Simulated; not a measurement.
# TiPd: which structure is lowest, part 2 of 2

Aim: relax 2 candidate structures of TiPd by the same steps and rank them by energy.

DFT PBE, scalar-relativistic, plane waves, PAW. The steps go on from the part before.

### Step 6. The relaxation (candidate B)

The input, input.yaml:

```yaml
crystal:
  lattice:
    - [4.57045186, 0.0, 0.0]
    - [0.0, 2.77508999, 0.0]
    - [0.0, 0.0, 4.8757813]
  atoms:
    - { symbol: Ti, position: [0.25, 0.0, 0.70247786] }
    - { symbol: Ti, position: [0.75, 0.0, 0.29752214] }
    - { symbol: Pd, position: [0.25, 0.5, 0.18660448] }
    - { symbol: Pd, position: [0.75, 0.5, 0.81339552] }
basis:
  ecutwfc: 420
kpoints:
  mp_grid: { grid: [10, 16, 10] }
hamiltonian:
  xc: pbe
scf:
  occupations: { method: gaussian, width: 0.1 }
output:
  forces: true
  stress: true
  eigenvalues: true
relax:
  adjacent_minimum: "off"
  f_tol: 0.01
  max_steps: 80
  cell: { stress_tol: 0.05 }
```

Started as:

```console
> dft run input.yaml --threads 1 --pin off --max-ram 2560MiB --backend cpu --events-out ev --progress --plain --runs-dir out
```

The program printed:

```text
Warning: RAYON_NUM_THREADS=1 ignored (pool sized by the plan → 1); use --threads N
Engine: dft, aarch64-unknown-linux-gnu
Pseudopotentials: kind: paw
Pseudopotential: Ti, paw, valence charge 12, recommended cutoff 420 eV (normal), Ti.paw
Pseudopotential: Pd, paw, valence charge 18, recommended cutoff 420 eV (normal), Pd.paw
Functional definition: PBE
  parameter kappa = 0.804
  parameter beta = 0.06672455060314922
  exchange = pbe_x(kappa = kappa, mu = beta*pi^2/3)
  correlation = pbe_c(beta = beta)
Crystal: 4 atoms, lattice volume = 61.842 Å³
Basis set: ecut = 420 eV, 1203 PW (Γ), exchange–correlation on 64×40×72 points (8 copies of the dense FFT grid, shifted against one another)
Bands: 36, of which v1, the nominal top of the filled ones, is band 30 counted from 1 (29 counted from 0)
Symmetry: 8 space group operations
Space group: Pmma (ITA 51), of the structure as read, at distance tolerance 4.0e-5 Å
k-points: 324 of 1600
Non-local potential: Ti, projectors of the file, l = 0: 3, l = 1: 2, l = 2: 3, l = 3: 1
Non-local potential: Pd, projectors of the file, l = 0: 2, l = 1: 2, l = 2: 2, l = 3: 1
PAW form: soft (Blöchl's): semilocal exchange-correlation on the pseudo side does not see the compensation charge
PAW one-centre angular grid: Ti, 590 points (default); XC on 64 Gauss nodes
PAW one-centre angular grid: Pd, 590 points (default); XC on 64 Gauss nodes
Initial density: superposition of atomic densities (neutral atoms: chi_scale 0, normalization atom), corrected by the library's trained network
Initial wavefunctions: pseudopotential atomic-orbital guess
Functional: x = pbe(κ = 0.804, μ = 0.2195149727645171), c = pbe(β = 0.06672455060314922)
SCF iter   1: F=—  HF=-18947.206447 eV  |F-HF|=—  |Δ(HF+E_count)|=         —  Δρ=4.89e-3  dr2=1.16e-2  ethr=1.77e-3  ⟨swp⟩=4.1  Hψ=37701  notcnv=0
preconditioner: auto → Kerker (q_TF=auto, 2.715 Å⁻¹)  [metal: Δε(μ)=0.004 eV  Ē_g=4.447 eV  σ=0.100 eV  W_gap=0.02  n_scr=20 (ndim 8)  ℏωp=25.0 eV  f_vac=0.000  D(μ)=4.46/eV (n_scr^D=46)]
SCF iter   2: F=—  HF=-18947.206505 eV  |F-HF|=—  |Δ(HF+E_count)|=   5.82e-5  Δρ=2.71e-3  dr2=5.13e-3  ethr=1.94e-5  ⟨swp⟩=1.8  Hψ=15703  notcnv=0
SCF iter   3: F=—  HF=-18947.205923 eV  |F-HF|=—  |Δ(HF+E_count)|=   5.82e-4  Δρ=5.32e-4  dr2=3.38e-4  ethr=8.55e-6  ⟨swp⟩=2.1  Hψ=15291  notcnv=0
SCF iter   4: F=—  HF=-18947.205852 eV  |F-HF|=—  |Δ(HF+E_count)|=   7.06e-5  Δρ=1.62e-4  dr2=2.49e-5  ethr=5.63e-7  ⟨swp⟩=2.0  Hψ=15920  notcnv=0
SCF iter   5: F=—  HF=-18947.205822 eV  |F-HF|=—  |Δ(HF+E_count)|=   3.06e-5  Δρ=5.64e-5  dr2=1.56e-6  ethr=4.15e-8  ⟨swp⟩=2.0  Hψ=15200  notcnv=0
SCF iter   6: F=—  HF=-18947.205822 eV  |F-HF|=—  |Δ(HF+E_count)|=   2.82e-8  Δρ=1.73e-5  dr2=1.59e-7  ethr=2.60e-9  ⟨swp⟩=2.0  Hψ=16010  notcnv=0
SCF iter   7: F=-18947.205822 eV  HF=-18947.205822 eV  |F-HF|=3.13e-9  |Δ(HF+E_count)|=   2.06e-9  Δρ=5.64e-6  dr2=1.34e-8  ethr=1.67e-10  ⟨swp⟩=5.3  Hψ=36002  notcnv=0
SCF 1 converged in 7 iterations: F = -18947.205822 eV  dr2 = 1.34e-8
relax step   1: F+E_penalty+E_count = -18947.20582168 eV  Δ(F+E_penalty+E_count) = +0.000e0 eV  max|allowed force component| = 6.934e-2 eV/Å  Δτ_max = 0.0000 Å  P = +2.976 GPa  Ω = 61.842 Å³  (7 SCF iters, dr2 threshold 1.00e-7 eV, accepted)
Crystal: 4 atoms, lattice volume = 64.031 Å³
Basis set: ecut = 420 eV, 1247 PW (Γ), exchange–correlation on 64×40×72 points (8 copies of the dense FFT grid, shifted against one another)
Initial density: handed on by an earlier stage of this run
Initial wavefunctions: those handed on with the density
iter 1 solved again at ethr=5.80e-4 eV; its pass at ethr=3.10e-3 eV (dr2=3.48e-1 eV) is discarded
SCF iter   1: F=—  HF=-18947.251077 eV  |F-HF|=—  |Δ(HF+E_count)|=         —  Δρ=1.63e-2  dr2=3.49e-1  ethr=5.80e-4  ⟨swp⟩=1.0  Hψ=54114  notcnv=0
preconditioner: auto → Kerker (q_TF=auto, 2.699 Å⁻¹)  [metal: Δε(μ)=0.006 eV  Ē_g=4.422 eV  σ=0.100 eV  W_gap=0.04  n_scr=20 (ndim 8)  ℏωp=24.6 eV  f_vac=0.000  D(μ)=4.68/eV (n_scr^D=46)]
SCF iter   2: F=—  HF=-18947.216595 eV  |F-HF|=—  |Δ(HF+E_count)|=   3.45e-2  Δρ=6.26e-3  dr2=6.55e-2  ethr=5.80e-4  ⟨swp⟩=2.0  Hψ=13092  notcnv=0
SCF iter   3: F=—  HF=-18947.208095 eV  |F-HF|=—  |Δ(HF+E_count)|=   8.50e-3  Δρ=1.45e-3  dr2=2.94e-3  ethr=1.09e-4  ⟨swp⟩=1.9  Hψ=12871  notcnv=0
SCF iter   4: F=—  HF=-18947.207622 eV  |F-HF|=—  |Δ(HF+E_count)|=   4.72e-4  Δρ=3.25e-4  dr2=8.84e-5  ethr=4.90e-6  ⟨swp⟩=2.3  Hψ=17104  notcnv=0
SCF iter   5: F=—  HF=-18947.207604 eV  |F-HF|=—  |Δ(HF+E_count)|=   1.80e-5  Δρ=1.09e-4  dr2=1.11e-5  ethr=1.47e-7  ⟨swp⟩=2.1  Hψ=16843  notcnv=0
SCF iter   6: F=—  HF=-18947.207602 eV  |F-HF|=—  |Δ(HF+E_count)|=   1.73e-6  Δρ=3.36e-5  dr2=1.07e-6  ethr=1.85e-8  ⟨swp⟩=2.1  Hψ=16522  notcnv=0
SCF iter   7: F=-18947.207602 eV  HF=-18947.207602 eV  |F-HF|=2.53e-8  |Δ(HF+E_count)|=   1.66e-7  Δρ=1.00e-5  dr2=5.62e-8  ethr=6.67e-10  ⟨swp⟩=5.8  Hψ=44469  notcnv=0
SCF 2 converged in 7 iterations: F = -18947.207602 eV  dr2 = 5.62e-8
relax step   2: F+E_penalty+E_count = -18947.20760209 eV  Δ(F+E_penalty+E_count) = -1.780e-3 eV  max|allowed force component| = 1.223e-2 eV/Å  Δτ_max = 0.0098 Å  P = -2.431 GPa  Ω = 64.031 Å³  energy of the carried Pulay correction = -6.437e-4 eV  (7 SCF iters, dr2 threshold 4.00e-7 eV, accepted)
Crystal: 4 atoms, lattice volume = 63.014 Å³
Basis set: ecut = 420 eV, 1223 PW (Γ), exchange–correlation on 64×40×72 points (8 copies of the dense FFT grid, shifted against one another)
iter 1 solved again at ethr=1.38e-4 eV; its pass at ethr=3.10e-3 eV (dr2=8.29e-2 eV) is discarded
SCF iter   1: F=—  HF=-18947.225961 eV  |F-HF|=—  |Δ(HF+E_count)|=         —  Δρ=7.88e-3  dr2=8.15e-2  ethr=1.38e-4  ⟨swp⟩=1.0  Hψ=52212  notcnv=0  defer=1
preconditioner: auto → Kerker (q_TF=auto, 2.706 Å⁻¹)  [metal: Δε(μ)=0.001 eV  Ē_g=4.280 eV  σ=0.100 eV  W_gap=0.01  n_scr=20 (ndim 8)  ℏωp=24.8 eV  f_vac=0.000  D(μ)=4.72/eV (n_scr^D=54)]
SCF iter   2: F=—  HF=-18947.218610 eV  |F-HF|=—  |Δ(HF+E_count)|=   7.35e-3  Δρ=3.14e-3  dr2=1.64e-2  ethr=1.36e-4  ⟨swp⟩=1.0  Hψ=11664  notcnv=0
SCF iter   3: F=—  HF=-18947.216486 eV  |F-HF|=—  |Δ(HF+E_count)|=   2.12e-3  Δρ=7.27e-4  dr2=9.53e-4  ethr=2.74e-5  ⟨swp⟩=1.8  Hψ=12334  notcnv=0
SCF iter   4: F=—  HF=-18947.216336 eV  |F-HF|=—  |Δ(HF+E_count)|=   1.50e-4  Δρ=1.84e-4  dr2=2.28e-5  ethr=1.59e-6  ⟨swp⟩=2.0  Hψ=15445  notcnv=0
SCF iter   5: F=—  HF=-18947.216312 eV  |F-HF|=—  |Δ(HF+E_count)|=   2.42e-5  Δρ=5.37e-5  dr2=2.47e-6  ethr=3.80e-8  ⟨swp⟩=2.0  Hψ=16133  notcnv=0
SCF iter   6: F=-18947.216311 eV  HF=-18947.216311 eV  |F-HF|=1.78e-7  |Δ(HF+E_count)|=   4.04e-7  Δρ=1.65e-5  dr2=2.71e-7  ethr=6.67e-10  ⟨swp⟩=5.8  Hψ=44777  notcnv=0
the search or the solves at the SCF's close seem to have found levels that the self-consistency loop had missed (the run counts 1). By its estimate they hold under 1e-12 electrons; where the run keeps them, the occupations were computed again with them
SCF 3 converged in 6 iterations: F = -18947.216311 eV  dr2 = 2.71e-7
relax step   3: F+E_penalty+E_count = -18947.21631104 eV  Δ(F+E_penalty+E_count) = -8.709e-3 eV  max|allowed force component| = 1.036e-2 eV/Å  Δτ_max = 0.0064 Å  P = -0.093 GPa  Ω = 63.014 Å³  energy of the carried Pulay correction = -3.474e-4 eV  (6 SCF iters, dr2 threshold 4.00e-7 eV, accepted)
Crystal: 4 atoms, lattice volume = 62.973 Å³
Basis set: ecut = 420 eV, 1219 PW (Γ), exchange–correlation on 64×40×72 points (8 copies of the dense FFT grid, shifted against one another)
iter 1 solved again at ethr=2.40e-7 eV; its pass at ethr=3.10e-3 eV (dr2=1.44e-4 eV) is discarded
SCF iter   1: F=—  HF=-18947.216399 eV  |F-HF|=—  |Δ(HF+E_count)|=         —  Δρ=4.15e-4  dr2=1.49e-4  ethr=2.40e-7  ⟨swp⟩=2.5  Hψ=48440  notcnv=0
preconditioner: auto → Kerker (q_TF=auto, 2.706 Å⁻¹)  [metal: Δε(μ)=0.005 eV  Ē_g=4.347 eV  σ=0.100 eV  W_gap=0.03  n_scr=20 (ndim 8)  ℏωp=24.8 eV  f_vac=0.000  D(μ)=4.72/eV (n_scr^D=54)]
SCF iter   2: F=—  HF=-18947.216384 eV  |F-HF|=—  |Δ(HF+E_count)|=   1.42e-5  Δρ=2.09e-4  dr2=3.33e-5  ethr=2.40e-7  ⟨swp⟩=1.0  Hψ=11674  notcnv=0
SCF iter   3: F=—  HF=-18947.216353 eV  |F-HF|=—  |Δ(HF+E_count)|=   3.13e-5  Δρ=4.57e-5  dr2=1.84e-6  ethr=5.55e-8  ⟨swp⟩=2.0  Hψ=15597  notcnv=0
SCF iter   4: F=—  HF=-18947.216353 eV  |F-HF|=—  |Δ(HF+E_count)|=   2.44e-7  Δρ=1.25e-5  dr2=1.50e-7  ethr=3.07e-9  ⟨swp⟩=2.2  Hψ=15075  notcnv=0
iter 5 did not close the SCF: its close was put off for the readings that it lacked (scf_convergence_deferred on its scf_iter line)
SCF iter   5: F=-18947.216353 eV  HF=-18947.216353 eV  |F-HF|=1.39e-8  |Δ(HF+E_count)|=   2.37e-8  Δρ=4.27e-6  dr2=1.85e-8  ethr=2.50e-10  ⟨swp⟩=2.0  Hψ=16106  notcnv=0
SCF iter   6: F=-18947.216353 eV  HF=-18947.216353 eV  |F-HF|=1.60e-9  |Δ(HF+E_count)|=   3.76e-9  Δρ=1.49e-6  dr2=1.81e-9  ethr=3.08e-11  ⟨swp⟩=2.0  Hψ=35972  notcnv=0
SCF 4 converged in 6 iterations: F = -18947.216353 eV  dr2 = 1.81e-9
relax step   4: F+E_penalty+E_count = -18947.21635284 eV  Δ(F+E_penalty+E_count) = -4.180e-5 eV  max|allowed force component| = 1.663e-3 eV/Å  Δτ_max = 0.0016 Å  P = +0.005 GPa  Ω = 62.973 Å³  energy of the carried Pulay correction = -3.353e-4 eV  (6 SCF iters, dr2 threshold 3.41e-8 eV, accepted)
Initial wavefunctions: pseudopotential atomic-orbital guess (no wavefunctions were taken with the density)
iter 1 solved again at ethr=4.38e-8 eV; its pass at ethr=3.10e-3 eV (dr2=2.63e-5 eV) is discarded
SCF iter   1: F=—  HF=-18947.216631 eV  |F-HF|=—  |Δ(HF+E_count)|=         —  Δρ=1.61e-4  dr2=4.27e-7  ethr=4.38e-8  ⟨swp⟩=3.0  Hψ=65685  notcnv=0
preconditioner: auto → Kerker (q_TF=auto, 2.706 Å⁻¹)  [metal: Δε(μ)=0.005 eV  Ē_g=4.350 eV  σ=0.100 eV  W_gap=0.03  n_scr=20 (ndim 8)  ℏωp=24.8 eV  f_vac=0.000  D(μ)=4.72/eV (n_scr^D=54)]
SCF iter   2: F=—  HF=-18947.216646 eV  |F-HF|=—  |Δ(HF+E_count)|=   1.57e-5  Δρ=8.18e-5  dr2=1.18e-7  ethr=7.12e-10  ⟨swp⟩=2.5  Hψ=20636  notcnv=0
SCF iter   3: F=—  HF=-18947.216658 eV  |F-HF|=—  |Δ(HF+E_count)|=   1.15e-5  Δρ=4.67e-6  dr2=1.83e-9  ethr=1.97e-10  ⟨swp⟩=1.4  Hψ=13550  notcnv=0
SCF iter   4: F=—  HF=-18947.216658 eV  |F-HF|=—  |Δ(HF+E_count)|=   2.96e-8  Δρ=5.30e-7  dr2=6.87e-11  ethr=3.05e-12  ⟨swp⟩=2.0  Hψ=19276  notcnv=0
iter 5 did not close the SCF: its close was put off for the readings that it lacked (scf_convergence_deferred on its scf_iter line)
SCF iter   5: F=-18947.216658 eV  HF=-18947.216658 eV  |F-HF|=0.00e0  |Δ(HF+E_count)|=  3.64e-11  Δρ=8.44e-8  dr2=4.85e-12  ethr=1.00e-12  ⟨swp⟩=1.0  Hψ=11664  notcnv=0
SCF iter   6: F=-18947.216658 eV  HF=-18947.216658 eV  |F-HF|=3.64e-12  |Δ(HF+E_count)|=  1.09e-11  Δρ=3.19e-8  dr2=8.47e-13  ethr=1.00e-12  ⟨swp⟩=2.0  Hψ=34380  notcnv=0
SCF 5 converged in 6 iterations: F = -18947.216658 eV  dr2 = 8.47e-13
relax step   5: F+E_penalty+E_count = -18947.21665795 eV  Δ(F+E_penalty+E_count) = -3.051e-4 eV  max|allowed force component| = 1.581e-3 eV/Å  Δτ_max = 0.0000 Å  P = -0.002 GPa  Ω = 62.973 Å³  stress off target by 1.00e-2 GPa  SCF on the basis re-selected at this cell (its energy is not comparable with the rows above)  (6 SCF iters)
basis re-selected at this cell: Δ(F+E_penalty+E_count) = -3.051e-4 eV, ΔP = -0.007 GPa vs the last step (what re-selecting the basis moved, of the pressure what is left beyond the Pulay correction that the steps carried, after the strain that the cell walked since its last selection, with what the two solves' SCF thresholds leave and, on support functions, any second-order correction that the steps lacked; it is no measure of the basis error at this ecutwfc). This SCF's stress stands 1.00e-2 GPa from its target on what of the cell is left free (relax.cell.stress_tol is 5.00e-2 GPa) and its largest allowed force component is 1.58e-3 eV/Å (relax.f_tol is 1.00e-2 eV/Å): within both
SCF converged after 6 iterations
Free energy (F): -18947.216658 eV
Harris-Foulkes:  -18947.216658 eV  (|F-HF|=3.64e-12)
Internal energy: -18947.193064 eV  (E = F + TS)
E sigma→0 (E₀):  -18947.204861 eV
Entropy (-TS):   -0.023594 eV (-5.899 meV/atom)
Fermi energy:    17.194514 eV
--- Per-component energies (eV) ---
  E_band       = -636.653303
  E_kinetic    = 1571.885713
  E_local      = -5487.360690  (includes V_loc(G=0)·N_el)
  E_nonlocal   = 444.946151
  E_hartree    = 2250.813145
  E_xc         = -534.637742
  E_vxc        = -670.285483  (∫ρ·V_xc dr)
  E_paw        = -9593.095944  (= ΣΔE_a)
  E_vpaw       = -997.465971  (= ΣTr[D̂ρ^β])
  E_aug_tail   = 0.000697  (compensation charges beyond the density's cutoff)
  E_ewald      = -7599.744394
  E_smearing   = -0.023594  (= −TS)
  E_closure    = -0.000000  (closes the sum)
  Σ components = -18947.216658   (vs F -18947.216658, Δ=0.00e0)
--- Forces (eV/Å), atoms counted from 1 ---
  atom   1  Ti     0.00000000    -0.00000000    -0.00158078
  atom   2  Ti    -0.00000000     0.00000000     0.00158078
  atom   3  Pd    -0.00000000     0.00000000    -0.00040621
  atom   4  Pd     0.00000000    -0.00000000     0.00040621
  max |Σ_I F_I| component: 5.42e-19 eV/Å
--- Stress (GPa, compression-positive) ---
        0.001846       0.000000       0.000000
        0.000000      -0.010014      -0.000000
        0.000000      -0.000000       0.002269
  P = ⅓ Tr σ = -0.0020 GPa (-0.020 kbar)
--- Band table (eV; the first three rows and the last of 324) ---
  k-point 0: bands = ["-67.8879", "-67.8807", "-40.0078", "-39.9821", "-33.6493", "-33.6053", "-33.5880", "-33.5671", "-33.4873", "-33.4788", "-16.3723", "-16.3541", "-16.2510", "-16.2398", "-15.8708", "-15.8521", "9.9894", "12.0595", "12.0732", "12.2132", "12.2484", "13.9380", "14.2158", "14.3984", "14.7824", "14.8372", "14.8392", "15.4364", "16.5278", "16.9497", "17.1193", "17.4875", "17.6736", "19.0380", "19.5947", "19.6465"]
  k-point 1: bands = ["-67.8879", "-67.8807", "-40.0078", "-39.9823", "-33.6492", "-33.6050", "-33.5882", "-33.5671", "-33.4873", "-33.4788", "-16.3716", "-16.3535", "-16.2531", "-16.2405", "-15.8708", "-15.8522", "10.0639", "12.0674", "12.1131", "12.2189", "12.2883", "13.9199", "14.2248", "14.4240", "14.6988", "14.8277", "14.8513", "15.3181", "16.4756", "16.9232", "17.1048", "17.4256", "17.6434", "19.2601", "19.5475", "19.6344"]
  k-point 2: bands = ["-67.8879", "-67.8807", "-40.0077", "-39.9827", "-33.6488", "-33.6039", "-33.5885", "-33.5670", "-33.4872", "-33.4789", "-16.3697", "-16.3516", "-16.2588", "-16.2426", "-15.8708", "-15.8524", "10.2811", "12.0785", "12.2017", "12.2568", "12.4049", "13.8485", "14.2496", "14.4700", "14.4944", "14.8012", "14.8815", "15.0001", "16.3768", "16.8679", "17.0558", "17.3197", "17.5835", "19.1314", "19.4206", "19.5834"]
  k-point 323: bands = ["-67.8697", "-67.8697", "-39.9326", "-39.9326", "-33.6657", "-33.6657", "-33.6173", "-33.6173", "-33.5517", "-33.5517", "-16.3503", "-16.3503", "-16.3167", "-16.3167", "-16.1846", "-16.1846", "11.8748", "11.8748", "12.4933", "12.4933", "13.0579", "13.0579", "13.3236", "13.3236", "15.1689", "15.1689", "17.1975", "17.1975", "18.0893", "18.0893", "18.2498", "18.2498", "18.4809", "18.4809", "19.5182", "19.5182"]
--- Relaxed structure (4 steps of the walk, 4 accepted, 1 SCFs on fresh bases) ---
  F+E_penalty+E_count = -18947.21665795 eV   max|allowed force component| = 1.581e-3 eV/Å   (the final SCF, on the basis selected at the relaxed cell)
  cell:  # Å, volume = 62.9725 Å³
    - [4.595168321825952, -2.025571466825809e-32, -2.659965639862837e-18]
    - [-1.2467819335373344e-32, 2.7964455368514263, 8.649759945510624e-33]
    - [-2.837664879263328e-18, 1.519746672856894e-32, 4.900532478731136]
  atoms:
    - { symbol: Ti, position: [0.25, 5.552050423812711e-34, 0.7028150313286087] }
    - { symbol: Ti, position: [0.75, -5.552050423812697e-34, 0.2971849686713911] }
    - { symbol: Pd, position: [0.25, 0.5, 0.18822260417894457] }
    - { symbol: Pd, position: [0.75, 0.5, 0.8117773958210555] }
```

Run time: 3.3 min. Hardware: 1 thread of Arm Neoverse V1, shared host; peak memory 0.75 GiB.

Relaxation path:

```csv
step,E - E(step 1) (eV/cell),largest force component (eV/Å),pressure (GPa),volume (Å³)
1,0.0000,0.0693,2.98,61.84
2,-0.0018,0.0122,-2.43,64.03
3,-0.0105,0.0104,-0.09,63.01
4,-0.0105,0.0017,0.00,62.97
5,-0.0108,0.0016,0.00,62.97
```

Step 1 is the start. Step 5 repeats the geometry before it on a plane-wave basis chosen anew for that cell, so its energy need not be comparable with the rows above.

|  | before | after | change |
| --- | --- | --- | --- |
| a (Å) | 4.570 | 4.595 | +0.5 % |
| b (Å) | 2.775 | 2.796 | +0.8 % |
| c (Å) | 4.876 | 4.901 | +0.5 % |
| volume (Å³/atom) | 15.46 | 15.74 | +1.8 % |
| shortest distance (Å) | 2.728 | 2.742 | +0.5 % |
| space group (0.01 Å) | Pmma | Pmma | same |

The run keeps the 8 symmetry operations of the start, so it could not have lowered the symmetry.

### Step 7. What came out

What follows sums up all 2 parts.

Formation energies count from the elements, computed with the same settings in runs not shown here.

```
candidate                                                           start  space group at the end  atoms  volume (Å³/atom)  energy above the lowest (meV/atom)  gap on the mesh (eV)  formation energy (eV/atom)
        B  structure listed in a database for this formula (Pmma, No. 51)                    Pmma      4             15.74                                 0.0                  0.00                      -0.542
        A            structure reported for this formula (Pm-3m, No. 221)                   Pm-3m      2             16.02                                75.9                  0.00                      -0.466
```

In words: The lowest is B, in Pmma; A follows 76 meV/atom higher. Other structures, not tried here, may lie lower. With -0.54 eV/atom the lowest lies under the elements, which doesn't yet make it stable against other compounds of them.
